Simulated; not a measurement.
Ti3Ag:

```
Ag Ti
1.0
     4.18700    0.00000    0.00000
     0.00000    4.18700    0.00000
     0.00000    0.00000    3.95000
Ag Ti
1 3
Direct
  0.00000 0.00000 0.00000
  0.50000 0.50000 0.00000
  0.50000 0.00000 0.50000
  0.00000 0.50000 0.50000
```

Base run:

```yaml
Program: an electronic-structure code
Functional: PBEsol
Potentials_or_basis: all-electron LAPW, scalar-relativistic
Cutoff: 214 eV
Density_cutoff: 856 eV
Basis_error_allowed: 0.002 eV/atom
k_mesh: 7 × 7 × 7
Occupations: fermi-dirac, width 0.05 eV
Spin: no spin polarisation
```

Its results: pressure -5.8 GPa.

Q: The run is repeated on the same cell with these changes: functional from PBEsol to LDA. What comes out?

A: Pressure -10.0 GPa.

LDA binds more tightly than PBEsol, so the same cell stands under less pressure.

Not every run made on this cell is shown here.

Timing: of two timed runs behind this (inputs of 4 atoms), the shorter took 14 s of wall time and the longer 15 s, on 2 threads of Intel Xeon Platinum 8488C (Sapphire Rapids). The hosts were shared, so the times are rough. The program was a development build.
